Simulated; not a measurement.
# The indium atom (doublet): density functionals in def2-SVPD

What do functionals of several rungs give for the indium atom (doublet)?

The runs use an electronic-structure code, Gaussian basis; def2-SVPD, all electrons in the functionals, frozen cores in the correlation of double hybrids and RPA.

To be run: SPW92, PBE, BLYP, revPBE, r2SCAN, B97M-V, PBE0, B3LYP, r2SCANh, r2SCAN0, BHLYP, CAM-B3LYP, wB97X-V, wB97M-V, HSE06, B2PLYP, PBE-QIDH, RPA-PBE.

## (1) The atom

A free atom, in its lowest state of this spin that the program finds. No spin-orbit coupling is included. Elements past krypton take def2 core potentials.

1 atom, charge 0, spin multiplicity 2.

No dispersion term is added; B97M-V, wB97X-V, wB97M-V hold VV10 nonlocal correlation. B3LYP takes the VWN-RPA correlation. HSE06 is the plane-wave form.

## (2) SPW92 (unrestricted)

The input, in.yaml:

```yaml
crystal:
  periodic: [false, false, false]
  atoms:
    - {symbol: In, position_ang: [0.000000, 0.000000, 0.000000]}
basis:
  gaussian: {orbitals: def2-SVPD}
magnetization: {spin_polarized: true, initial_magnetization: 1}
hamiltonian: {xc: {name: SPW92}}
```

The run is started by

```
$ dft run in.yaml --threads 1 --pin off --events-out ev --progress --plain --max-ram 7833MiB
```

What it wrote:

```text
Functional definition: SPW92
  name "SPW92"
  cite "Dirac, Proc. Camb. Phil. Soc. 26, 376 (1930) doi:10.1017/S0305004100016108"
  cite "Slater, Phys. Rev. 81, 385 (1951) doi:10.1103/PhysRev.81.385"
  cite "Perdew & Wang, Phys. Rev. B 45, 13244 (1992) doi:10.1103/PhysRevB.45.13244"
  exchange = slater_x
  correlation = pw_c
353 factors; their error is unknown
mean field evaluation 1: about -5164.2104 eV, gradient 3.8e0 eV
mean field evaluation 2: about -5164.1989 eV, gradient 3.0e0 eV
mean field evaluation 4: about -5164.2504 eV, gradient 1.2e0 eV
mean field evaluation 8: about -5164.2438 eV, gradient 1.3e0 eV
mean field evaluation 16: about -5164.2641 eV, gradient 7.6e-2 eV
mean field evaluation 32: about -5164.2163 eV, gradient 1.9e0 eV
mean field evaluation 64: about -5164.2642 eV, gradient 1.1e-5 eV
mean field -5164.26420300 eV, -189.7832089963 hartree, gradient 1.1e-5 eV, S^2 0.750773; 5 other end points of the search recorded, 0 dependent functions left out
reference -5164.26422548 eV, -189.7832098223 hartree; 11, 10 occupied and 21, 22 virtual orbitals, 353 factors
Total energy: -5164.26422548 eV, -189.7832098223 hartree
```

It took 0.94 s on 1 thread of Intel Xeon, shared host.

From the report: ⟨S²⟩ of the determinant 0.751 (pure doublet: 0.75).

## (3) PBE (unrestricted)

Edit in.yaml of step 2 so:

```diff
@@ -7,2 +7,3 @@
 magnetization: {spin_polarized: true, initial_magnetization: 1}
-hamiltonian: {xc: {name: SPW92}}
+hamiltonian: {xc: {name: PBE}}
+output: {orbitals: {seedname: orbitals}}
```

The command is unchanged.

What it wrote:

```text
Functional definition: PBE
  name "PBE"
  cite "Perdew, Burke & Ernzerhof, Phys. Rev. Lett. 77, 3865 (1996) doi:10.1103/PhysRevLett.77.3865"
  parent pbe
  parameter kappa = 0.804
  parameter beta = 0.06672455060314922
  exchange = pbe_x(kappa = kappa, mu = beta*pi^2/3)
  correlation = pbe_c(beta = beta)
353 factors; their error is unknown
mean field evaluation 1: about -5173.1810 eV, gradient 2.5e0 eV
mean field evaluation 2: about -5173.2163 eV, gradient 9.7e-1 eV
mean field evaluation 4: about -5173.2187 eV, gradient 4.3e-2 eV
mean field evaluation 8: about -5173.2149 eV, gradient 1.7e-4 eV
mean field evaluation 16: about -5173.2149 eV, gradient 1.8e-5 eV
mean field -5173.21494887 eV, -190.1121428400 hartree, gradient 4.8e-6 eV, S^2 0.751811; 1 other end points of the search recorded, 0 dependent functions left out
reference -5173.21497505 eV, -190.1121438019 hartree; 11, 10 occupied and 21, 22 virtual orbitals, 353 factors
Total energy: -5173.21497505 eV, -190.1121438019 hartree
```

It took 0.76 s on 1 thread of Intel Xeon, shared host.

From the report: ⟨S²⟩ of the determinant 0.752 (pure doublet: 0.75).

## (4) BLYP (unrestricted)

Edit in.yaml of step 3 so:

```diff
@@ -7,3 +7,2 @@
 magnetization: {spin_polarized: true, initial_magnetization: 1}
-hamiltonian: {xc: {name: PBE}}
-output: {orbitals: {seedname: orbitals}}
+hamiltonian: {xc: {name: BLYP}}
```

Launched as before.

What it wrote:

```text
Functional definition: BLYP
  name "BLYP"
  cite "Becke, Phys. Rev. A 38, 3098 (1988) doi:10.1103/PhysRevA.38.3098"
  cite "Lee, Yang & Parr, Phys. Rev. B 37, 785 (1988) doi:10.1103/PhysRevB.37.785"
  parameter beta = 0.0042
  parameter a = 0.04918
  parameter b = 0.132
  parameter c = 0.2533
  parameter d = 0.349
  exchange = b88_x(beta = beta)
  correlation = lyp_c(a = a, b = b, c = c, d = d)
353 factors; their error is unknown
mean field evaluation 1: about -5172.1700 eV, gradient 2.7e0 eV
mean field evaluation 2: about -5172.2119 eV, gradient 1.1e0 eV
mean field evaluation 4: about -5172.2149 eV, gradient 4.3e-2 eV
mean field evaluation 8: about -5172.2112 eV, gradient 1.4e-4 eV
mean field evaluation 16: about -5172.2112 eV, gradient 3.1e-5 eV
mean field -5172.21117307 eV, -190.0752547596 hartree, gradient 2.7e-6 eV, S^2 0.751202; 1 other end points of the search recorded, 0 dependent functions left out
reference -5172.21136798 eV, -190.0752619224 hartree; 11, 10 occupied and 21, 22 virtual orbitals, 353 factors
Total energy: -5172.21136798 eV, -190.0752619224 hartree
```

It took 0.79 s on 1 thread of Intel Xeon, shared host.

From the report: ⟨S²⟩ of the determinant 0.751 (pure doublet: 0.75).

## (5) revPBE (unrestricted)

Edit in.yaml of step 4 so:

```diff
@@ -7,2 +7,2 @@
 magnetization: {spin_polarized: true, initial_magnetization: 1}
-hamiltonian: {xc: {name: BLYP}}
+hamiltonian: {xc: {name: revPBE}}
```

The command is unchanged.

What it wrote:

```text
Functional definition: revPBE
  name "revPBE"
  cite "Zhang & Yang, Phys. Rev. Lett. 80, 890 (1998) doi:10.1103/PhysRevLett.80.890"
  cite "Perdew, Burke & Ernzerhof, Phys. Rev. Lett. 77, 3865 (1996) doi:10.1103/PhysRevLett.77.3865"
  parameter kappa = 1.245
  parameter beta = 0.06672455060314922
  exchange = pbe_x(kappa = kappa, mu = beta*pi^2/3)
  correlation = pbe_c(beta = beta)
353 factors; their error is unknown
mean field evaluation 1: about -5174.6324 eV, gradient 2.3e0 eV
mean field evaluation 2: about -5174.6675 eV, gradient 7.7e-1 eV
mean field evaluation 4: about -5174.6690 eV, gradient 5.0e-2 eV
mean field evaluation 8: about -5174.6652 eV, gradient 2.1e-4 eV
mean field evaluation 16: about -5174.6652 eV, gradient 3.0e-5 eV
mean field -5174.66518057 eV, -190.1654378717 hartree, gradient 6.7e-6 eV, S^2 0.752251; 1 other end points of the search recorded, 0 dependent functions left out
reference -5174.66521317 eV, -190.1654390701 hartree; 11, 10 occupied and 21, 22 virtual orbitals, 353 factors
Total energy: -5174.66521317 eV, -190.1654390701 hartree
```

Run time: 0.76 s. Hardware: 1 thread of Intel Xeon, shared host.

From the report: ⟨S²⟩ of the determinant 0.752 (pure doublet: 0.75).

## (6) r2SCAN (unrestricted)

Edit in.yaml of step 5 so:

```diff
@@ -7,2 +7,2 @@
 magnetization: {spin_polarized: true, initial_magnetization: 1}
-hamiltonian: {xc: {name: revPBE}}
+hamiltonian: {xc: {name: r2SCAN}}
```

The command is unchanged.

What it wrote:

```text
Functional definition: r2SCAN
  name "r2SCAN"
  cite "Furness, Kaplan, Ning, Perdew & Sun, J. Phys. Chem. Lett. 11, 8208 (2020) doi:10.1021/acs.jpclett.0c02405"
  cite "Furness, Kaplan, Ning, Perdew & Sun, J. Phys. Chem. Lett. 11, 9248 (2020) doi:10.1021/acs.jpclett.0c03077"
  parent r2scan
  parameter k0 = 0.174
  parameter k1 = 0.065
  parameter a1 = 4.9479
  exchange = r2scan_x(k0 = k0, k1 = k1, a1 = a1)
  correlation = r2scan_c
353 factors; their error is unknown
mean field evaluation 1: about -5174.9279 eV, gradient 2.1e0 eV
mean field evaluation 2: about -5174.9753 eV, gradient 4.9e-1 eV
mean field evaluation 4: about -5174.9766 eV, gradient 5.5e-2 eV
mean field evaluation 8: about -5174.9746 eV, gradient 5.2e-4 eV
mean field evaluation 16: about -5174.9746 eV, gradient 7.3e-5 eV
mean field evaluation 32: about -5174.9755 eV, gradient 5.8e-2 eV
mean field -5174.97459435 eV, -190.1768086186 hartree, gradient 4.8e-5 eV, S^2 0.755259; 8 other end points of the search recorded, 0 dependent functions left out
reference -5174.97460707 eV, -190.1768090859 hartree; 11, 10 occupied and 21, 22 virtual orbitals, 353 factors
Total energy: -5174.97460707 eV, -190.1768090859 hartree
```

Run time: 4 s. Hardware: 1 thread of Intel Xeon, shared host.

From the report: ⟨S²⟩ of the determinant 0.755 (pure doublet: 0.75).

## (7) B97M-V (unrestricted)

Edit in.yaml of step 6 so:

```diff
@@ -7,2 +7,2 @@
 magnetization: {spin_polarized: true, initial_magnetization: 1}
-hamiltonian: {xc: {name: r2SCAN}}
+hamiltonian: {xc: {name: B97M-V}}
```

Same command.

What it wrote, cut to the lines that bear on the results:

```text
Functional definition: B97M-V
  name "B97M-V"
  cite "Mardirossian & Head-Gordon, J. Chem. Phys. 142, 074111 (2015) doi:10.1063/1.4907719"
  cite "Becke, J. Chem. Phys. 107, 8554 (1997) doi:10.1063/1.475007"
  cite "Vydrov & Van Voorhis, J. Chem. Phys. 133, 244103 (2010) doi:10.1063/1.3521275"
  # Of w^i u^j: cxij and so on, Table III.
[...]
  gx(w, u) = cx00 + cx01*u + cx02*u^2 + (cx10 + cx11*u)*w
  gss(w, u) = css00 + css02*u^2 + css10*w + (css32*w^3 + css42*w^4)*u^2
  gos(w, u) = cos00 + cos01*u + cos03*u^3 + cos10*w + cos32*w^3*u^2
[...]
      + integral(e_c_pw_mod_opposite_spin*gos(b97_w_opposite, b97_u_opposite)) + vv10(b, c)
353 factors; their error is unknown
[...]
mean field -5173.07069319 eV, -190.1068415415 hartree, gradient 6.8e-5 eV, S^2 0.751493; 1 other end points of the search recorded, 0 dependent functions left out
reference -5173.07073085 eV, -190.1068429256 hartree; 11, 10 occupied and 21, 22 virtual orbitals, 353 factors
Total energy: -5173.07073085 eV, -190.1068429256 hartree
```

Run time: 2.6 s. Hardware: 1 thread of Intel Xeon, shared host.

From the report: ⟨S²⟩ of the determinant 0.751 (pure doublet: 0.75).

## (8) PBE0 (unrestricted)

Edit in.yaml of step 7 so:

```diff
@@ -7,2 +7,3 @@
 magnetization: {spin_polarized: true, initial_magnetization: 1}
-hamiltonian: {xc: {name: B97M-V}}
+hamiltonian: {xc: {name: PBE0}}
+output: {orbitals: {seedname: orbitals}}
```

The command is unchanged.

What it wrote:

```text
Functional definition: PBE0
  name "PBE0"
  cite "Adamo & Barone, J. Chem. Phys. 110, 6158 (1999) doi:10.1063/1.478522"
  cite "Perdew, Burke & Ernzerhof, Phys. Rev. Lett. 77, 3865 (1996) doi:10.1103/PhysRevLett.77.3865"
  parent pbe
  parameter a = 0.25
  parameter kappa = 0.804
  parameter beta = 0.06672455060314922
  exchange = (1 - a)*pbe_x(kappa = kappa, mu = beta*pi^2/3) + a*exact_x
  correlation = pbe_c(beta = beta)
184 factors; integrals over basis functions are off by at most 7.7e-5 eV
mean field evaluation 1: about -5173.1212 eV, gradient 1.7e0 eV
mean field evaluation 2: about -5173.1478 eV, gradient 2.8e-1 eV
mean field evaluation 4: about -5173.1471 eV, gradient 2.8e-1 eV
mean field evaluation 8: about -5173.1481 eV, gradient 7.8e-4 eV
mean field evaluation 16: about -5173.1481 eV, gradient 7.1e-5 eV
mean field -5173.14805253 eV, -190.1096844450 hartree, gradient 7.3e-6 eV, S^2 0.753204; 1 other end points of the search recorded, 0 dependent functions left out
reference -5173.14807211 eV, -190.1096851644 hartree; 11, 10 occupied and 21, 22 virtual orbitals, 184 factors
Total energy: -5173.14807211 eV, -190.1096851644 hartree
```

Wall time 0.82 s (1 thread of Intel Xeon, shared host).

From the report: ⟨S²⟩ of the determinant 0.753 (pure doublet: 0.75).

## (9) B3LYP (unrestricted)

Edit in.yaml of step 8 so:

```diff
@@ -7,3 +7,2 @@
 magnetization: {spin_polarized: true, initial_magnetization: 1}
-hamiltonian: {xc: {name: PBE0}}
-output: {orbitals: {seedname: orbitals}}
+hamiltonian: {xc: {name: B3LYP}}
```

Launched as before.

What it wrote, cut to the lines that bear on the results:

```text
Functional definition: B3LYP
  name "B3LYP"
  cite "Stephens, Devlin, Chabalowski & Frisch, J. Phys. Chem. 98, 11623 (1994) doi:10.1021/j100096a001"
  cite "Becke, Phys. Rev. A 38, 3098 (1988) doi:10.1103/PhysRevA.38.3098"
  cite "Lee, Yang & Parr, Phys. Rev. B 37, 785 (1988) doi:10.1103/PhysRevB.37.785"
  cite "Vosko, Wilk & Nusair, Can. J. Phys. 58, 1200 (1980) doi:10.1139/p80-159"
[...]
184 factors; integrals over basis functions are off by at most 7.7e-5 eV
[...]
mean field -5175.11209432 eV, -190.1818616493 hartree, gradient 5.4e-5 eV, S^2 0.751966; 1 other end points of the search recorded, 0 dependent functions left out
reference -5175.11224039 eV, -190.1818670172 hartree; 11, 10 occupied and 21, 22 virtual orbitals, 184 factors
Total energy: -5175.11224039 eV, -190.1818670172 hartree
```

Wall time 0.91 s (1 thread of Intel Xeon, shared host).

From the report: ⟨S²⟩ of the determinant 0.752 (pure doublet: 0.75).

## (10) r2SCANh (unrestricted)

Edit in.yaml of step 9 so:

```diff
@@ -7,2 +7,2 @@
 magnetization: {spin_polarized: true, initial_magnetization: 1}
-hamiltonian: {xc: {name: B3LYP}}
+hamiltonian: {xc: {name: r2SCANh}}
```

Launched as before.

What it wrote, cut to the lines that bear on the results:

```text
Functional definition: r2SCANh
  name "r2SCANh"
  cite "Bursch, Neugebauer, Ehlert & Grimme, J. Chem. Phys. 156, 134105 (2022) doi:10.1063/5.0086040"
  cite "Furness, Kaplan, Ning, Perdew & Sun, J. Phys. Chem. Lett. 11, 8208 (2020) doi:10.1021/acs.jpclett.0c02405"
  cite "Furness, Kaplan, Ning, Perdew & Sun, J. Phys. Chem. Lett. 11, 9248 (2020) doi:10.1021/acs.jpclett.0c03077"
  parent r2scan
[...]
184 factors; integrals over basis functions are off by at most 7.7e-5 eV
[...]
mean field -5174.62121747 eV, -190.1638222576 hartree, gradient 2.2e-5 eV, S^2 0.755486; 7 other end points of the search recorded, 0 dependent functions left out
reference -5174.62122891 eV, -190.1638226780 hartree; 11, 10 occupied and 21, 22 virtual orbitals, 184 factors
Total energy: -5174.62122891 eV, -190.1638226780 hartree
```

It took 4.4 s on 1 thread of Intel Xeon, shared host.

From the report: ⟨S²⟩ of the determinant 0.755 (pure doublet: 0.75).

[end of part 1 of 2]
